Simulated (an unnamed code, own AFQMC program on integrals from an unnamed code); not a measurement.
**CuHO (triplet): AFQMC on the coupled-cluster ladder, def2-TZVP**

How near does AFQMC come to the top of the ladder for CuHO (triplet)?

Program: unnamed code, Gaussian basis, and an in-house AFQMC program on its integrals; all values are calculated. Level of theory: def2-TZVP, frozen cores. These are calculated values, not measurements.

To be run: PBE (unrestricted); r2SCAN (unrestricted); PBE0 (unrestricted); B3LYP (unrestricted); CCSD(T) on UHF; wB97M-V (unrestricted); B2PLYP (unrestricted); Phaseless AFQMC, CISD trial on UHF.

1 further run of the same task is left out (it didn't finish).

## (1) The geometry

The geometry is a PBE0/def2-TZVP stationary point (not a proven minimum) of the parent state, kept for this charge and spin.

3 atoms, charge 0, spin multiplicity 3.

Atoms are counted from 1 here; the program's logs count them from 0.

Bond lengths: Cu1–O2 1.785 Å, O2–H3 0.961 Å. Angles: Cu1–O2–H3 109.0°.

Coordinates:

```xyz
3
CuHO
Cu    0.00000    0.01466    0.38067
O     0.00000   -0.10727   -1.40019
H     0.00000    0.77850   -1.77402
```

## (2) PBE (unrestricted)

in.yaml

```yaml
crystal:
  periodic: [false, false, false]
  atoms:
    - {symbol: Cu, position_ang: [0.000000, 0.014661, 0.380674]}
    - {symbol: O, position_ang: [0.000000, -0.107274, -1.400192]}
    - {symbol: H, position_ang: [0.000000, 0.778503, -1.774019]}
basis:
  gaussian: {orbitals: def2-TZVP}
magnetization: {spin_polarized: true, initial_magnetization: 2}
hamiltonian: {xc: {name: PBE}}
output: {orbitals: {seedname: orbitals}}
```

Command:

```
> dft run in.yaml --threads 1 --pin off --events-out ev --progress --plain --max-ram 8192MiB --backend cpu
```

Standard output:

```text
Functional definition: PBE
  name "PBE"
  cite "Perdew, Burke & Ernzerhof, Phys. Rev. Lett. 77, 3865 (1996) doi:10.1103/PhysRevLett.77.3865"
  parent pbe
  parameter kappa = 0.804
  parameter beta = 0.06672455060314922
  exchange = pbe_x(kappa = kappa, mu = beta*pi^2/3)
  correlation = pbe_c(beta = beta)
648 factors; their error is unknown
mean field evaluation 1: about -46685.4418 eV, gradient 4.9e1 eV
mean field evaluation 2: about -46543.5769 eV, gradient 1.6e2 eV
mean field evaluation 4: about -46691.8555 eV, gradient 3.7e1 eV
mean field evaluation 8: about -46691.8561 eV, gradient 3.7e1 eV
mean field evaluation 16: about -46694.1643 eV, gradient 5.2e-1 eV
mean field evaluation 32: about -46694.2020 eV, gradient 1.3e-5 eV
mean field evaluation 64: about -46694.0581 eV, gradient 1.4e0 eV
mean field evaluation 96: about -46694.1778 eV, gradient 3.9e-1 eV
mean field evaluation 128: about -46694.2020 eV, gradient 2.9e-6 eV
mean field -46694.20198268 eV, -1715.9802723965 hartree, gradient 2.9e-6 eV, S^2 2.003124; 11 other end points of the search recorded, 0 dependent functions left out
reference -46694.20202929 eV, -1715.9802741093 hartree; 20, 18 occupied and 62, 64 virtual orbitals, 648 factors
Total energy: -46694.20202929 eV, -1715.9802741093 hartree
```

Wall time 16 s (1 thread of AMD EPYC 7R13 (Zen 3), shared host); peak memory 1.7 GiB.

From the report: ⟨S²⟩ of the determinant 2.003 (pure triplet: 2.00).

## (3) r2SCAN (unrestricted)

in.yaml: that of step 2 with these lines changed.

```diff
@@ -9,3 +9,2 @@
 magnetization: {spin_polarized: true, initial_magnetization: 2}
-hamiltonian: {xc: {name: PBE}}
-output: {orbitals: {seedname: orbitals}}
+hamiltonian: {xc: {name: r2SCAN}}
```

Same command.

Standard output:

```text
Functional definition: r2SCAN
  name "r2SCAN"
  cite "Furness, Kaplan, Ning, Perdew & Sun, J. Phys. Chem. Lett. 11, 8208 (2020) doi:10.1021/acs.jpclett.0c02405"
  cite "Furness, Kaplan, Ning, Perdew & Sun, J. Phys. Chem. Lett. 11, 9248 (2020) doi:10.1021/acs.jpclett.0c03077"
  parent r2scan
  parameter k0 = 0.174
  parameter k1 = 0.065
  parameter a1 = 4.9479
  exchange = r2scan_x(k0 = k0, k1 = k1, a1 = a1)
  correlation = r2scan_c
648 factors; their error is unknown
mean field evaluation 1: about -46694.4028 eV, gradient 4.5e1 eV
mean field evaluation 2: about -46580.3660 eV, gradient 1.4e2 eV
mean field evaluation 4: about -46700.5537 eV, gradient 2.5e1 eV
mean field evaluation 8: about -46701.6304 eV, gradient 1.2e-1 eV
mean field evaluation 16: about -46701.6010 eV, gradient 1.5e-3 eV
mean field evaluation 32: about -46701.6243 eV, gradient 8.1e-2 eV
mean field evaluation 64: about -46701.6216 eV, gradient 5.9e-5 eV
mean field evaluation 96: about -46700.2320 eV, gradient 1.1e1 eV
mean field evaluation 128: about -46701.6016 eV, gradient 8.0e-1 eV
mean field evaluation 160: about -46700.5974 eV, gradient 1.1e1 eV
mean field -46701.62434472 eV, -1716.2530391706 hartree, gradient 3.5e-6 eV, S^2 2.005987; 13 other end points of the search recorded, 0 dependent functions left out
reference -46701.62436633 eV, -1716.2530399648 hartree; 20, 18 occupied and 62, 64 virtual orbitals, 648 factors
Total energy: -46701.62436633 eV, -1716.2530399648 hartree
```

It took 42 s on 1 thread of AMD EPYC 7R13 (Zen 3), shared host; peak memory 1.7 GiB.

From the report: ⟨S²⟩ of the determinant 2.006 (pure triplet: 2.00).

## (4) PBE0 (unrestricted)

in.yaml: that of step 3 with these lines changed.

```diff
@@ -9,2 +9,3 @@
 magnetization: {spin_polarized: true, initial_magnetization: 2}
-hamiltonian: {xc: {name: r2SCAN}}
+hamiltonian: {xc: {name: PBE0}}
+output: {orbitals: {seedname: orbitals}}
```

The command is unchanged.

Standard output:

```text
Functional definition: PBE0
  name "PBE0"
  cite "Adamo & Barone, J. Chem. Phys. 110, 6158 (1999) doi:10.1063/1.478522"
  cite "Perdew, Burke & Ernzerhof, Phys. Rev. Lett. 77, 3865 (1996) doi:10.1103/PhysRevLett.77.3865"
  parent pbe
  parameter a = 0.25
  parameter kappa = 0.804
  parameter beta = 0.06672455060314922
  exchange = (1 - a)*pbe_x(kappa = kappa, mu = beta*pi^2/3) + a*exact_x
  correlation = pbe_c(beta = beta)
737 factors; their error is unknown
mean field evaluation 1: about -46688.5354 eV, gradient 3.9e1 eV
mean field evaluation 2: about -46640.7004 eV, gradient 1.1e2 eV
mean field evaluation 4: about -46693.6195 eV, gradient 9.0e0 eV
mean field evaluation 8: about -46693.9092 eV, gradient 1.7e-1 eV
mean field evaluation 16: about -46693.9537 eV, gradient 3.8e-3 eV
mean field evaluation 32: about -46693.9537 eV, gradient 3.0e-6 eV
mean field -46693.95369941 eV, -1715.9711481548 hartree, gradient 3.0e-6 eV, S^2 2.002881; 5 other end points of the search recorded, 0 dependent functions left out
reference -46693.95373506 eV, -1715.9711494649 hartree; 20, 18 occupied and 62, 64 virtual orbitals, 737 factors
Total energy: -46693.95373506 eV, -1715.9711494649 hartree
```

Wall time 7 s (1 thread of AMD EPYC 7R13 (Zen 3), shared host); peak memory 1.7 GiB.

From the report: ⟨S²⟩ of the determinant 2.003 (pure triplet: 2.00).

## (5) B3LYP (unrestricted)

in.yaml: that of step 4 with these lines changed.

```diff
@@ -9,3 +9,2 @@
 magnetization: {spin_polarized: true, initial_magnetization: 2}
-hamiltonian: {xc: {name: PBE0}}
-output: {orbitals: {seedname: orbitals}}
+hamiltonian: {xc: {name: B3LYP}}
```

Same command.

Standard output:

```text
Functional definition: B3LYP
  name "B3LYP"
  cite "Stephens, Devlin, Chabalowski & Frisch, J. Phys. Chem. 98, 11623 (1994) doi:10.1021/j100096a001"
  cite "Becke, Phys. Rev. A 38, 3098 (1988) doi:10.1103/PhysRevA.38.3098"
  cite "Lee, Yang & Parr, Phys. Rev. B 37, 785 (1988) doi:10.1103/PhysRevB.37.785"
  cite "Vosko, Wilk & Nusair, Can. J. Phys. 58, 1200 (1980) doi:10.1139/p80-159"
  parameter a0 = 0.2
  parameter ax = 0.72
  parameter ac = 0.81
  exchange = (1 - a0 - ax)*slater_x + ax*b88_x + a0*exact_x
  correlation = (1 - ac)*vwn_rpa_c + ac*lyp_c
737 factors; their error is unknown
mean field evaluation 1: about -46697.7921 eV, gradient 4.3e1 eV
mean field evaluation 2: about -46627.9028 eV, gradient 1.3e2 eV
mean field evaluation 4: about -46703.7069 eV, gradient 1.5e1 eV
mean field evaluation 8: about -46704.1674 eV, gradient 2.3e-1 eV
mean field evaluation 16: about -46704.1981 eV, gradient 1.2e-3 eV
mean field evaluation 32: about -46704.2080 eV, gradient 5.6e-2 eV
mean field evaluation 64: about -46704.1890 eV, gradient 2.3e0 eV
mean field -46704.20846711 eV, -1716.3480039169 hartree, gradient 4.9e-6 eV, S^2 2.004046; 8 other end points of the search recorded, 0 dependent functions left out
reference -46704.20866542 eV, -1716.3480112047 hartree; 20, 18 occupied and 62, 64 virtual orbitals, 737 factors
Total energy: -46704.20866542 eV, -1716.3480112047 hartree
```

It took 16 s on 1 thread of AMD EPYC 7R13 (Zen 3), shared host; peak memory 1.7 GiB.

From the report: ⟨S²⟩ of the determinant 2.004 (pure triplet: 2.00).

## (6) CCSD(T) on UHF

in.yaml: that of step 5 with these lines changed.

```diff
@@ -9,2 +9,2 @@
 magnetization: {spin_polarized: true, initial_magnetization: 2}
-hamiltonian: {xc: {name: B3LYP}}
+correlation: {method: ccsd_t, electrons: outside_noble_gas, hamiltonian_folder: ham}
```

Command:

```
> dft run in.yaml --threads 1 --pin off --events-out ev --progress --plain --max-ram 24576MiB --backend cuda --devices 0, --max-vram 18GiB
```

Standard output:

```text
Functional definition: HF
  name "HF"
  cite "Fock, Z. Phys. 61, 126 (1930) doi:10.1007/BF01340294"
  parent pbe
  exchange = exact_x
  correlation = 0
725 factors; integrals over basis functions are off by at most 1.3e-3 eV
mean field evaluation 1: about -46645.2719 eV, gradient 3.9e1 eV
mean field evaluation 2: about -46645.2751 eV, gradient 3.9e1 eV
mean field evaluation 4: about -46648.6543 eV, gradient 3.8e0 eV
mean field evaluation 8: about -46648.8602 eV, gradient 1.2e0 eV
mean field evaluation 16: about -46650.7764 eV, gradient 1.1e-1 eV
mean field evaluation 32: about -46651.0794 eV, gradient 3.1e-5 eV
mean field evaluation 64: about -46648.8121 eV, gradient 5.8e-4 eV
mean field evaluation 96: about -46648.2386 eV, gradient 4.4e-2 eV
mean field evaluation 128: about -46651.0519 eV, gradient 3.7e0 eV
mean field evaluation 160: about -46650.2928 eV, gradient 1.6e-1 eV
mean field evaluation 192: about -46648.2387 eV, gradient 2.7e-3 eV
mean field evaluation 224: about -46650.1814 eV, gradient 2.8e0 eV
mean field evaluation 256: about -46647.2021 eV, gradient 2.8e-2 eV
mean field evaluation 288: about -46647.2246 eV, gradient 2.1e0 eV
mean field evaluation 320: about -46647.2760 eV, gradient 2.3e-2 eV
mean field evaluation 352: about -46650.9181 eV, gradient 4.7e-1 eV
mean field evaluation 384: about -46645.9788 eV, gradient 6.6e0 eV
mean field evaluation 416: about -46645.1020 eV, gradient 1.0e0 eV
mean field evaluation 448: about -46645.2535 eV, gradient 6.5e-1 eV
mean field evaluation 480: about -46643.3811 eV, gradient 7.3e0 eV
mean field evaluation 512: about -46643.5315 eV, gradient 1.6e0 eV
mean field evaluation 544: about -46643.8786 eV, gradient 2.4e0 eV
mean field evaluation 576: about -46642.5674 eV, gradient 6.0e-1 eV
mean field evaluation 608: about -46644.8482 eV, gradient 1.6e-2 eV
mean field evaluation 640: about -46645.4714 eV, gradient 1.1e-2 eV
mean field evaluation 672: about -46646.2158 eV, gradient 9.3e0 eV
mean field evaluation 704: about -46646.7329 eV, gradient 4.8e1 eV
mean field evaluation 736: about -46650.6280 eV, gradient 9.9e-2 eV
mean field evaluation 768: about -46651.0794 eV, gradient 1.3e-3 eV
mean field evaluation 800: about -46645.0826 eV, gradient 1.3e0 eV
mean field evaluation 832: about -46644.9722 eV, gradient 5.5e0 eV
mean field evaluation 864: about -46650.7767 eV, gradient 3.9e-3 eV
mean field evaluation 896: about -46646.3315 eV, gradient 7.2e0 eV
mean field evaluation 928: about -46645.7011 eV, gradient 4.6e-1 eV
mean field evaluation 960: about -46651.0741 eV, gradient 4.8e-1 eV
mean field evaluation 992: about -46644.4600 eV, gradient 3.6e1 eV
mean field -46651.07943549 eV, -1714.3955480170 hartree, gradient 1.8e-6 eV, S^2 2.003157; 17 other end points of the search recorded, 0 dependent functions left out
determinant -46651.07943549 eV, -1714.3955480170 hartree, with singles and doubles -46666.06065541 eV, -1714.9460976943 hartree
determinant -46650.77665657 eV, -1714.3844210967 hartree, with singles and doubles -46665.82347360 eV, -1714.9373814237 hartree
determinant -46650.62889077 eV, -1714.3789908037 hartree, with singles and doubles -46665.50734718 eV, -1714.9257639918 hartree
determinant -46650.29219559 eV, -1714.3666174840 hartree, with singles and doubles -46665.16866706 eV, -1714.9133177272 hartree
determinant -46650.29165075 eV, -1714.3665974616 hartree, with singles and doubles -46665.16727489 eV, -1714.9132665656 hartree
determinant -46648.81209122 eV, -1714.3122246517 hartree, with singles and doubles -46665.49889022 eV, -1714.9254532043 hartree
determinant -46648.23867941 eV, -1714.2911521566 hartree, with singles and doubles -46664.70125288 eV, -1714.8961405726 hartree
determinant -46651.07943549 eV, -1714.3955480170 hartree, with singles and doubles -46666.10860881 eV, -1714.9478599491 hartree
determinant -46650.77665657 eV, -1714.3844210967 hartree, with singles and doubles -46665.90039465 eV, -1714.9402082201 hartree
10 core orbitals not correlated: weight in the atoms' cores, before any rotation towards them, 1.000 or more for the frozen orbitals, at most 0.000 for the correlated occupied ones
reference -46651.07943549 eV, -1714.3955480170 hartree; 10, 8 occupied and 62, 64 virtual orbitals, 725 factors
second order -15.39740362 eV of doubles, -0.00000000 eV of singles
cycle   1  -15.02917316 eV  change    1.6e-7 eV  update   4.3e-6
perturbative correction -0.44806859 eV, -0.0164662170 hartree
Total energy: -46666.55667724 eV, -1714.9643261604 hartree
```

It took 82 s on 1 × NVIDIA H100 80GB HBM3 with 1 thread of AMD EPYC 7R13 (Zen 3), shared host; peak host memory 1.7 GiB.

From the report: ⟨S²⟩ of the determinant 2.003 (pure triplet: 2.00); correlation -15.4772 eV; T1 0.039; largest double amplitude 0.03.

This run also writes the integrals to the folder ham.

## (7) wB97M-V (unrestricted)

in.yaml: that of step 6 with these lines changed.

```diff
@@ -9,2 +9,3 @@
 magnetization: {spin_polarized: true, initial_magnetization: 2}
-correlation: {method: ccsd_t, electrons: outside_noble_gas, hamiltonian_folder: ham}
+hamiltonian: {xc: {name: wB97M-V}}
+output: {orbitals: {seedname: orbitals}}
```

Command:

```
> dft run in.yaml --threads 1 --pin off --events-out ev --progress --plain --max-ram 8192MiB --backend cpu
```

Standard output:

```text
Functional definition: wB97M-V
  name "wB97M-V"
  cite "Mardirossian & Head-Gordon, J. Chem. Phys. 144, 214110 (2016) doi:10.1063/1.4952647"
  cite "Becke, J. Chem. Phys. 107, 8554 (1997) doi:10.1063/1.475007"
  cite "Vydrov & Van Voorhis, J. Chem. Phys. 133, 244103 (2010) doi:10.1063/1.3521275"
  # Of w^i u^j: cxij and so on, Table III.
  parameter omega = 0.3/bohr
  parameter cx = 0.15
  parameter cx01 = 1.007
  parameter cx10 = 0.259
  parameter css00 = 0.443
  parameter css04 = -1.437
  parameter css10 = -4.535
  parameter css20 = -3.390
  parameter css43 = 4.278
  parameter cos00 = 1.000
  parameter cos10 = 1.358
  parameter cos20 = 2.924
  parameter cos21 = -8.812
  parameter cos60 = -1.390
  parameter cos61 = 9.142
  parameter b = 6.0
  parameter c = 0.01
  gx(w, u) = 1 - cx + cx01*u + cx10*w
  gss(w, u) = css00 + css04*u^4 + css10*w + css20*w^2 + css43*w^4*u^3
  gos(w, u) = cos00 + cos10*w + (cos20 + cos21*u)*w^2 + (cos60 + cos61*u)*w^6
  exchange = spin_sum(e_x_unif_sr(omega)*gx(b97_w, b97_u_x)) + cx*exact_x_sr(omega) + exact_x_lr(omega)
  correlation = spin_sum(e_c_pw_mod_same_spin*gss(b97_w, b97_u_same))
      + integral(e_c_pw_mod_opposite_spin*gos(b97_w_opposite, b97_u_opposite)) + vv10(b, c)
726 factors; their error is unknown
128 factors; integrals over basis functions are off by at most 6.0e-5 eV
mean field evaluation 1: about -46695.3685 eV, gradient 3.4e1 eV
mean field evaluation 2: about -46692.8231 eV, gradient 4.5e1 eV
mean field evaluation 4: about -46699.4591 eV, gradient 1.7e0 eV
mean field evaluation 8: about -46699.5018 eV, gradient 1.1e-1 eV
mean field evaluation 16: about -46699.5153 eV, gradient 5.9e-3 eV
mean field evaluation 32: about -46699.5153 eV, gradient 3.4e-5 eV
mean field -46699.51531016 eV, -1716.1755335799 hartree, gradient 7.1e-6 eV, S^2 2.002457; 5 other end points of the search recorded, 0 dependent functions left out
reference -46699.51535412 eV, -1716.1755351957 hartree; 20, 18 occupied and 62, 64 virtual orbitals, 726 factors
Total energy: -46699.51535412 eV, -1716.1755351957 hartree
```

Run time: 27 s. Hardware: 1 thread of AMD EPYC 7R13 (Zen 3), shared host; peak memory 1.7 GiB.

From the report: ⟨S²⟩ of the determinant 2.002 (pure triplet: 2.00).

## (8) B2PLYP (unrestricted)

in.yaml: that of step 7 with these lines changed.

```diff
@@ -9,3 +9,3 @@
 magnetization: {spin_polarized: true, initial_magnetization: 2}
-hamiltonian: {xc: {name: wB97M-V}}
-output: {orbitals: {seedname: orbitals}}
+hamiltonian: {xc: {name: B2PLYP}}
+correlation: {electrons: outside_noble_gas}
```

The command is unchanged.

Standard output:

```text
Functional definition: B2PLYP
  name "B2PLYP"
  cite "Grimme, J. Chem. Phys. 124, 034108 (2006) doi:10.1063/1.2148954"
  cite "Becke, Phys. Rev. A 38, 3098 (1988) doi:10.1103/PhysRevA.38.3098"
  cite "Lee, Yang & Parr, Phys. Rev. B 37, 785 (1988) doi:10.1103/PhysRevB.37.785"
  parameter a = 0.53
  parameter c = 0.27
  exchange = (1 - a)*b88_x + a*exact_x
  correlation = (1 - c)*lyp_c + c*(mp2_os + mp2_ss)
725 factors; integrals over basis functions are off by at most 1.3e-3 eV
mean field evaluation 1: about -46683.8331 eV, gradient 3.3e1 eV
mean field evaluation 2: about -46683.9245 eV, gradient 3.3e1 eV
mean field evaluation 4: about -46687.4957 eV, gradient 6.8e0 eV
mean field evaluation 8: about -46687.7552 eV, gradient 2.1e-1 eV
mean field evaluation 16: about -46687.7654 eV, gradient 3.7e-2 eV
mean field evaluation 32: about -46687.7657 eV, gradient 6.7e-5 eV
mean field evaluation 64: about -46687.1945 eV, gradient 7.7e0 eV
mean field -46687.76573079 eV, -1715.7437445021 hartree, gradient 4.2e-6 eV, S^2 2.002649; 6 other end points of the search recorded, 0 dependent functions left out
10 core orbitals not correlated: weight in the atoms' cores, before any rotation towards them, 1.000 or more for the frozen orbitals, at most 0.000 for the correlated occupied ones
reference -46687.76585595 eV, -1715.7437491018 hartree; 10, 8 occupied and 62, 64 virtual orbitals, 725 factors
second order -19.17956176 eV of doubles, -0.00000000 eV of singles
Total energy: -46692.94433762 eV, -1715.9340547933 hartree
```

Run time: 9.5 s. Hardware: 1 thread of AMD EPYC 7R13 (Zen 3), shared host; peak memory 1.7 GiB.

From the report: ⟨S²⟩ of the determinant 2.003 (pure triplet: 2.00).

## (9) Phaseless AFQMC, CISD trial on UHF

It reads the integrals that the CCSD(T) run on this determinant wrote.

Command:

```
> afqmc ham --method phaseless --trial cisd --walkers 4000 --populations 20 --least-time 60 --time-step 0.005 --steps-per-block 50 --equilibration-blocks 40 --max-blocks 4000 --target-error 0.00026 --factor-cut 1e-05 --start spin_pure --seed 6378 --release-times 0.24,0.51,0.99,1.5 --release-step 0.03 --release-every 4 --taylor-order 6
```

Standard output:

```text
orbitals 72  electrons 10 8  factors 583 of 725
reference energy -1714.39554802 Eh
CCSD correlation -0.55231189 Eh in 25 cycles, weight of the determinant in the CISD state 0.8469
energy of the start -1714.947900 Eh
 block  time / (1/Eh)  mean weight  energy / Eh
     1     0.250  0.9996  -1714.945310
     2     0.500  0.9998  -1714.953859
     3     0.750  0.9998  -1714.958673
     4     1.000  1.0001  -1714.958197
     5     1.250  0.9996  -1714.961018
     6     1.500  0.9995  -1714.961351
     7     1.750  0.9998  -1714.963151
     8     2.000  0.9999  -1714.962069
     9     2.250  0.9992  -1714.963388
    10     2.500  0.9991  -1714.962898
    13     3.250  1.0003  -1714.962961
    16     4.000  0.9997  -1714.963707
    19     4.750  0.9998  -1714.962691
    22     5.500  1.0006  -1714.964127
    25     6.250  0.9998  -1714.962178
    28     7.000  1.0006  -1714.963811
    31     7.750  0.9995  -1714.963818
    34     8.500  1.0000  -1714.963613
    37     9.250  0.9997  -1714.964838
    40    10.000  1.0009  -1714.964450
    43    10.750  1.0000  -1714.965153
    46    11.500  1.0000  -1714.962859
    49    12.250  0.9995  -1714.964839
    52    13.000  1.0006  -1714.965036
    55    13.750  0.9998  -1714.967194
    58    14.500  1.0001  -1714.962720
    61    15.250  0.9996  -1714.965221
    64    16.000  0.9994  -1714.963388
    67    16.750  0.9998  -1714.962977
    70    17.500  0.9995  -1714.967214
    73    18.250  1.0004  -1714.963332
    76    19.000  0.9999  -1714.969033
    79    19.750  1.0004  -1714.966973
    82    20.500  1.0006  -1714.967923
    85    21.250  1.0002  -1714.965115
    88    22.000  0.9997  -1714.964312
    91    22.750  1.0003  -1714.967623
    94    23.500  1.0002  -1714.965060
    97    24.250  1.0006  -1714.962315
   100    25.000  0.9994  -1714.963745
   103    25.750  1.0009  -1714.966369
   106    26.500  1.0001  -1714.962995
   109    27.250  0.9999  -1714.966254
   112    28.000  1.0003  -1714.964155
   115    28.750  1.0002  -1714.967232
   118    29.500  1.0004  -1714.965875
   121    30.250  1.0002  -1714.966321
   124    31.000  1.0001  -1714.965999
   127    31.750  1.0011  -1714.964439
   130    32.500  1.0006  -1714.963313
   133    33.250  1.0003  -1714.962471
   136    34.000  0.9997  -1714.964912
   139    34.750  0.9999  -1714.964120
   142    35.500  0.9998  -1714.966897
   145    36.250  1.0011  -1714.964803
   148    37.000  1.0001  -1714.963201
   151    37.750  0.9998  -1714.963787
   154    38.500  1.0000  -1714.964202
error from the spread of 20 populations
released: time / (1/Eh)  energy / Eh  error  mean overlap
  0.24  -1714.965073  0.000218  0.9968
  0.51  -1714.966278  0.000342  0.9924
  0.99  -1714.965675  0.000521  0.9820
  1.50  -1714.967671  0.000754  0.9760
energy -1714.964700 +/- 0.000213 Eh
```

Energy -46666.5668 ± 0.0058 eV. Caveats: constraint bias not in the error.

## (10) AFQMC on the ladder

On the UHF determinant, counted from CCSD(T) (a yardstick, not exact):

| level | energy (eV) | from CCSD(T) (kcal/mol) | statistical error (kcal/mol) |
| --- | --- | --- | --- |
| HF | -46651.0794 | +356.91 |  |
| MP2 | -46666.4768 | +1.84 |  |
| CCSD | -46666.1086 | +10.33 |  |
| CCSD(T) | -46666.5567 | 0.00 |  |
| Phaseless AFQMC, CISD trial, step 0.005, 4000 walkers | -46666.5668 | -0.23 | 0.13 |

The functionals' totals stand on their own zeros and serve differences with other points: PBE -46694.202 eV; r2SCAN -46701.624 eV; PBE0 -46693.954 eV; B3LYP -46704.209 eV; wB97M-V -46699.515 eV; B2PLYP -46692.944 eV.

## (11) Outcome

| quantity | value |
| --- | --- |
| Phaseless AFQMC, CISD trial on UHF from CCSD(T) | -0.23 ± 0.13 kcal/mol |

On UHF the phaseless walk with the CISD trial lies -0.23 kcal/mol from CCSD(T), within three error bars. Error bars are statistical and leave out the constraint, the time step and what remains of the start.
